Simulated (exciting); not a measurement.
A run of exciting (release sodium) is set up as follows.

input.xml

```xml
<input>
  <title>TmBi</title>
  <structure speciespath="./" tshift="false">
    <crystal scale="1">
      <basevect>0.000000000000 5.896024831409 5.896024831409</basevect>
      <basevect>5.896024831409 0.000000000000 5.896024831409</basevect>
      <basevect>5.896024831409 5.896024831409 0.000000000000</basevect>
    </crystal>
    <species speciesfile="Bi.xml" rmt="2.3">
      <atom coord="0.000000000000 0.000000000000 0.000000000000" bfcmt="0 0 0"/>
    </species>
    <species speciesfile="Tm.xml" rmt="2.3">
      <atom coord="0.500000000000 0.500000000000 0.500000000000" bfcmt="0 0 -8"/>
    </species>
  </structure>
  <groundstate do="fromscratch" ngridk="7 7 7" rgkmax="9.5" gmaxvr="14" lmaxapw="10" lmaxmat="10" lmaxvr="8" xctype="GGA_PBE_SOL" stype="Fermi Dirac" swidth="0.00183747" nempty="26" ValenceRelativity="iora*" epsengy="1e-05" epspot="1e-05" maxscl="90" tforce="true" outputlevel="normal">
    <spin reducebf="0.5"/>
  </groundstate>
</input>
```

Potentials or basis: all-electron LAPW+lo, shipped species files, valence relativity iora*.

Command:

```sh
$ OMP_NUM_THREADS=1 exciting_smp
```

(1) What does it give for the band gap on the k mesh?

(2) Estimate the site moments.

(3) Estimate the net moment.

Results:

(1) none (metal or under the smearing width).

(2) Bi +0.01; Tm +1.39 μB.

(3) 1.45 μB per cell.

Caveat: the magnetic or orbital state may not be the lowest; spin-orbit coupling is left out, which moves the levels of the heavy elements; without U or exact exchange the f levels are misplaced, which can close gaps and shift moments and volumes.

The PBEsol single point behind this (2 atoms in its input) took 6.5 min of wall time on one thread of Arm Neoverse V2. The host was shared, so the time is rough.
